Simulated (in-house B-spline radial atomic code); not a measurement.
# Pu⁴⁺: binding energies from hole states

How tightly is each shell of Pu⁴⁺ bound, and how much do the other electrons relax when one leaves?

The numbers are computed with in-house B-spline radial atomic code version 1 (Dirac-Hartree-Fock, average of configuration, Fermi nucleus, basis-set limit), except any that are marked as measured or tabulated.

## 1. The system

- element: plutonium (Z = 94)
- charge: +4
- electrons: 90
- configuration: [Rn] 5f4
- Hamiltonian: Dirac-Coulomb
- nucleus: Fermi, rms radius 5.895 fm

The outer shells:

[Rn] 5f4
```
[Rn] core
5f [↑ ][↑ ][↑ ][↑ ][  ][  ][  ]
```

The boxes draw the filling by Hund's rule, which heavy ions in jj coupling don't follow; these runs average over all states of the configuration.

Settings, as recorded:

```ini
Z = 94
electrons = 90.0
configuration = [Rn] 5f4
hamiltonian = dirac
method = hf
spin_polarised = False
nucleus = fermi
rms_radius = 5.8948
mass_number = 244
atomic_mass = 244.064204401
speed_of_light = 137.035999084
```

This reference run was done before. Its total energy is -29653.428047 hartree, and its levels are (the highest eight at most):

```csv
orbital,occupation,energy (eV),<r> (bohr)
5p3/2,4,-279.46,0.7424
5d3/2,4,-171.07,0.8260
5d5/2,6,-161.17,0.8529
6s1/2,2,-100.13,1.402
6p1/2,2,-76.084,1.528
6p3/2,4,-63.706,1.721
5f5/2,1.71429,-50.552,1.201
5f7/2,2.28571,-49.423,1.225
```

## 2. The 5f hole

Changes to the settings of step 1:

```diff
@@ -1,4 +1,4 @@
 Z = 94
-electrons = 90.0
-configuration = [Rn] 5f4
+electrons = 89.0
+configuration = 1s2 2s2 2p6 3s2 3p6 3d10 4s2 4p6 4d10 4f14 5s2 5p6 5d10 5f3 6s2 6p6
 hamiltonian = dirac
```

Main fields of the result record, rounded:

```text
{
  "status": "converged",
  "iterations": 10,
  "energy [hartree]": {"total": -29651.6657833, "kinetic": 36663.813369, "nuclear": -76665.322956, "coulomb": 10831.299166, "exact_exchange": -481.455362277},
  "breit [hartree]": {"gaunt": 45.47907, "retardation": -4.78496, "frequency_dependence": -1.116604},
  "qed [hartree]": {"self_energy": 37.21818, "uehling": -9.585588, "wichmann_kroll": 0.5231527},
  "total_with_corrections [hartree]": -29583.8950106,
  "orbitals [hartree, bohr; first row names the columns]": [
    ["name", "occ", "eps", "<r>"],
    ["1s1/2", 2.0, -4510.9516, 0.013227],
    ["2s1/2", 2.0, -858.34655, 0.054677],
    ["2p1/2", 2.0, -827.44761, 0.044195],
    ["2p3/2", 4.0, -670.68834, 0.054662],
    ["3s1/2", 2.0, -223.07861, 0.14236],
    ["3p1/2", 2.0, -209.02907, 0.13369],
    ["3p3/2", 4.0, -172.34397, 0.15242],
    ["3d3/2", 4.0, -150.30554, 0.13147],
    ["3d5/2", 6.0, -143.00734, 0.13697],
    ["4s1/2", 2.0, -60.951752, 0.30887],
    ["4p1/2", 2.0, -54.531499, 0.30701],
    ["4p3/2", 4.0, -44.740717, 0.34257],
    ["4d3/2", 4.0, -34.508736, 0.33871],
    ["4d5/2", 6.0, -32.708256, 0.34944],
    ["4f5/2", 6.0, -19.216976, 0.33723],
    ["4f7/2", 8.0, -18.745438, 0.34248],
    ["5s1/2", 2.0, -15.941525, 0.64265],
    ["5p1/2", 2.0, -13.309669, 0.66667],
    ["5p3/2", 4.0, -10.931814, 0.74068],
    ["5d3/2", 4.0, -6.9279046, 0.822],
    ["5d5/2", 6.0, -6.5612333, 0.84826],
    ["5f5/2", 1.2857, -2.46886, 1.1549],
    ["5f7/2", 1.7143, -2.4244923, 1.1751],
    ["6s1/2", 2.0, -4.2510496, 1.3784],
    ["6p1/2", 2.0, -3.3398503, 1.4929],
    ["6p3/2", 4.0, -2.8548583, 1.669]
  ],
  "sum_r [bohr^k]": {"-1": 815.7663, "1": 43.64614, "2": 43.38075},
  "energy_minus_base [hartree]": 1.76226366,
  "energy_minus_base_with_corrections [hartree]": 1.76786939
}
```

Wall time 1.3 s (1 thread, shared host).

energy_minus_base is the energy less that of the reference run.

## 3. The 6s hole

Settings, as recorded:

```ini
Z = 94
electrons = 89.0
configuration = 1s2 2s2 2p6 3s2 3p6 3d10 4s2 4p6 4d10 4f14 5s2 5p6 5d10 5f4 6s1 6p6
hamiltonian = dirac
method = hf
spin_polarised = False
nucleus = fermi
rms_radius = 5.8948
mass_number = 244
atomic_mass = 244.064204401
speed_of_light = 137.035999084
```

Results of the run:

```text
{
  "status": "converged",
  "iterations": 10,
  "energy [hartree]": {"total": -29649.7871279, "kinetic": 36659.5699732, "nuclear": -76664.5077217, "coulomb": 10835.9719479, "exact_exchange": -480.821327409},
  "breit [hartree]": {"gaunt": 45.46914, "retardation": -4.783767, "frequency_dependence": -1.116639},
  "qed [hartree]": {"self_energy": 37.2091, "uehling": -9.583281, "wichmann_kroll": 0.5230339},
  "total_with_corrections [hartree]": -29582.0320204,
  "orbitals [hartree, bohr; first row names the columns]": [
    ["name", "occ", "eps", "<r>"],
    ["1s1/2", 2.0, -4510.9262, 0.013227],
    ["2s1/2", 2.0, -858.29197, 0.054677],
    ["2p1/2", 2.0, -827.40119, 0.044195],
    ["2p3/2", 4.0, -670.63639, 0.054661],
    ["3s1/2", 2.0, -223.00191, 0.14236],
    ["3p1/2", 2.0, -208.95746, 0.13369],
    ["3p3/2", 4.0, -172.27107, 0.15242],
    ["3d3/2", 4.0, -150.23608, 0.13147],
    ["3d5/2", 6.0, -142.93709, 0.13697],
    ["4s1/2", 2.0, -60.874462, 0.30891],
    ["4p1/2", 2.0, -54.459897, 0.30702],
    ["4p3/2", 4.0, -44.669646, 0.34257],
    ["4d3/2", 4.0, -34.439661, 0.33872],
    ["4d5/2", 6.0, -32.639172, 0.34945],
    ["4f5/2", 6.0, -19.149851, 0.33724],
    ["4f7/2", 8.0, -18.678307, 0.34248],
    ["5s1/2", 2.0, -15.861859, 0.64413],
    ["5p1/2", 2.0, -13.246262, 0.66724],
    ["5p3/2", 4.0, -10.872889, 0.74105],
    ["5d3/2", 4.0, -6.8871276, 0.82343],
    ["5d5/2", 6.0, -6.5213886, 0.84979],
    ["5f5/2", 1.7143, -2.4323912, 1.1649],
    ["5f7/2", 2.2857, -2.388421, 1.1857],
    ["6s1/2", 1.0, -4.250685, 1.3819],
    ["6p1/2", 2.0, -3.272532, 1.5045],
    ["6p3/2", 4.0, -2.8015766, 1.6859]
  ],
  "sum_r [bohr^k]": {"-1": 815.7576, "1": 43.59021, "2": 43.35627},
  "energy_minus_base [hartree]": 3.64091906,
  "energy_minus_base_with_corrections [hartree]": 3.63085952
}
```

Wall time 1.4 s (1 thread, shared host).

## 4. The 6p1/2 hole

In configurations, a minus sign after the shell means j = l − 1/2 and a plus sign j = l + 1/2; the count of electrons follows.

Settings, as recorded:

```ini
Z = 94
electrons = 89.0
configuration = 1s2 2s2 2p6 3s2 3p6 3d10 4s2 4p6 4d10 4f14 5s2 5p6 5d10 5f4 6s2 6p-1 6p+4
hamiltonian = dirac
method = hf
spin_polarised = False
nucleus = fermi
rms_radius = 5.8948
mass_number = 244
atomic_mass = 244.064204401
speed_of_light = 137.035999084
```

Results of the run:

```text
{
  "status": "converged",
  "iterations": 10,
  "energy [hartree]": {"total": -29650.6660139, "kinetic": 36660.8776629, "nuclear": -76669.8618164, "coulomb": 10839.3717779, "exact_exchange": -481.053638208},
  "breit [hartree]": {"gaunt": 45.46644, "retardation": -4.783537, "frequency_dependence": -1.116751},
  "qed [hartree]": {"self_energy": 37.21633, "uehling": -9.585135, "wichmann_kroll": 0.523124},
  "total_with_corrections [hartree]": -29582.9080212,
  "orbitals [hartree, bohr; first row names the columns]": [
    ["name", "occ", "eps", "<r>"],
    ["1s1/2", 2.0, -4510.8905, 0.013227],
    ["2s1/2", 2.0, -858.25528, 0.054677],
    ["2p1/2", 2.0, -827.35825, 0.044195],
    ["2p3/2", 4.0, -670.59729, 0.054661],
    ["3s1/2", 2.0, -222.96517, 0.14236],
    ["3p1/2", 2.0, -208.91343, 0.1337],
    ["3p3/2", 4.0, -172.23132, 0.15242],
    ["3d3/2", 4.0, -150.19478, 0.13147],
    ["3d5/2", 6.0, -142.89658, 0.13697],
    ["4s1/2", 2.0, -60.839235, 0.30888],
    ["4p1/2", 2.0, -54.413973, 0.30706],
    ["4p3/2", 4.0, -44.630394, 0.34258],
    ["4d3/2", 4.0, -34.397478, 0.33871],
    ["4d5/2", 6.0, -32.598903, 0.34946],
    ["4f5/2", 6.0, -19.108204, 0.33724],
    ["4f7/2", 8.0, -18.637593, 0.34249],
    ["5s1/2", 2.0, -15.834148, 0.6433],
    ["5p1/2", 2.0, -13.196522, 0.66857],
    ["5p3/2", 4.0, -10.839502, 0.74179],
    ["5d3/2", 4.0, -6.8459098, 0.82302],
    ["5d5/2", 6.0, -6.4892781, 0.85116],
    ["5f5/2", 1.7143, -2.3943228, 1.1685],
    ["5f7/2", 2.2857, -2.3639053, 1.1923],
    ["6s1/2", 2.0, -4.1554325, 1.3859],
    ["6p1/2", 1.0, -3.324776, 1.5002],
    ["6p3/2", 4.0, -2.8165768, 1.6822]
  ],
  "sum_r [bohr^k]": {"-1": 815.8146, "1": 43.48868, "2": 43.00157},
  "energy_minus_base [hartree]": 2.76203309,
  "energy_minus_base_with_corrections [hartree]": 2.75485877
}
```

Run time: 1.4 s. Hardware: 1 thread, shared host.

## 5. The 6p3/2 hole

Settings, as recorded:

```ini
Z = 94
electrons = 89.0
configuration = 1s2 2s2 2p6 3s2 3p6 3d10 4s2 4p6 4d10 4f14 5s2 5p6 5d10 5f4 6s2 6p-2 6p+3
hamiltonian = dirac
method = hf
spin_polarised = False
nucleus = fermi
rms_radius = 5.8948
mass_number = 244
atomic_mass = 244.064204401
speed_of_light = 137.035999084
```

Results of the run:

```text
{
  "status": "converged",
  "iterations": 10,
  "energy [hartree]": {"total": -29651.1102063, "kinetic": 36662.6788506, "nuclear": -76675.7296821, "coulomb": 10843.1010786, "exact_exchange": -481.160453383},
  "breit [hartree]": {"gaunt": 45.47079, "retardation": -4.783558, "frequency_dependence": -1.115885},
  "qed [hartree]": {"self_energy": 37.21655, "uehling": -9.585488, "wichmann_kroll": 0.5231462},
  "total_with_corrections [hartree]": -29583.3471333,
  "orbitals [hartree, bohr; first row names the columns]": [
    ["name", "occ", "eps", "<r>"],
    ["1s1/2", 2.0, -4510.8354, 0.013227],
    ["2s1/2", 2.0, -858.20948, 0.054677],
    ["2p1/2", 2.0, -827.31591, 0.044195],
    ["2p3/2", 4.0, -670.55017, 0.054662],
    ["3s1/2", 2.0, -222.92121, 0.14236],
    ["3p1/2", 2.0, -208.87399, 0.13369],
    ["3p3/2", 4.0, -172.18584, 0.15242],
    ["3d3/2", 4.0, -150.15181, 0.13147],
    ["3d5/2", 6.0, -142.85242, 0.13697],
    ["4s1/2", 2.0, -60.795159, 0.30889],
    ["4p1/2", 2.0, -54.376908, 0.30702],
    ["4p3/2", 4.0, -44.584296, 0.34261],
    ["4d3/2", 4.0, -34.355899, 0.33873],
    ["4d5/2", 6.0, -32.554678, 0.34946],
    ["4f5/2", 6.0, -19.06579, 0.33725],
    ["4f7/2", 8.0, -18.593884, 0.3425],
    ["5s1/2", 2.0, -15.78992, 0.64342],
    ["5p1/2", 2.0, -13.167305, 0.66758],
    ["5p3/2", 4.0, -10.791105, 0.74325],
    ["5d3/2", 4.0, -6.8125661, 0.82509],
    ["5d5/2", 6.0, -6.4457909, 0.8512],
    ["5f5/2", 1.7143, -2.3711129, 1.177],
    ["5f7/2", 2.2857, -2.3234325, 1.1968],
    ["6s1/2", 2.0, -4.1384511, 1.3857],
    ["6p1/2", 2.0, -3.2696422, 1.506],
    ["6p3/2", 3.0, -2.8058168, 1.6848]
  ],
  "sum_r [bohr^k]": {"-1": 815.877, "1": 43.36339, "2": 42.53741},
  "energy_minus_base [hartree]": 2.31784072,
  "energy_minus_base_with_corrections [hartree]": 2.31574664
}
```

Wall time 1.4 s (1 thread, shared host).

## 6. Results

| hole | ΔSCF (eV) | with Breit, QED, recoil (eV) | −ε of the parent (eV) | −ε less ΔSCF (eV) |
| --- | --- | --- | --- | --- |
| 5f | 47.954 | 48.106 | - | - |
| 6s | 99.074 | 98.801 | 100.13 | 1.06 |
| 6p1/2 | 75.159 | 74.964 | 76.084 | 0.92 |
| 6p3/2 | 63.072 | 63.015 | 63.706 | 0.63 |

What this shows: Relaxation of the remaining electrons brings each binding energy under −ε, by 1.1 eV for 6s and 0.63 eV for 6p3/2. A dash stands where an open shell is averaged over j, so that no single parent level belongs to the hole. Values are for the free ion, measured from the vacuum level.
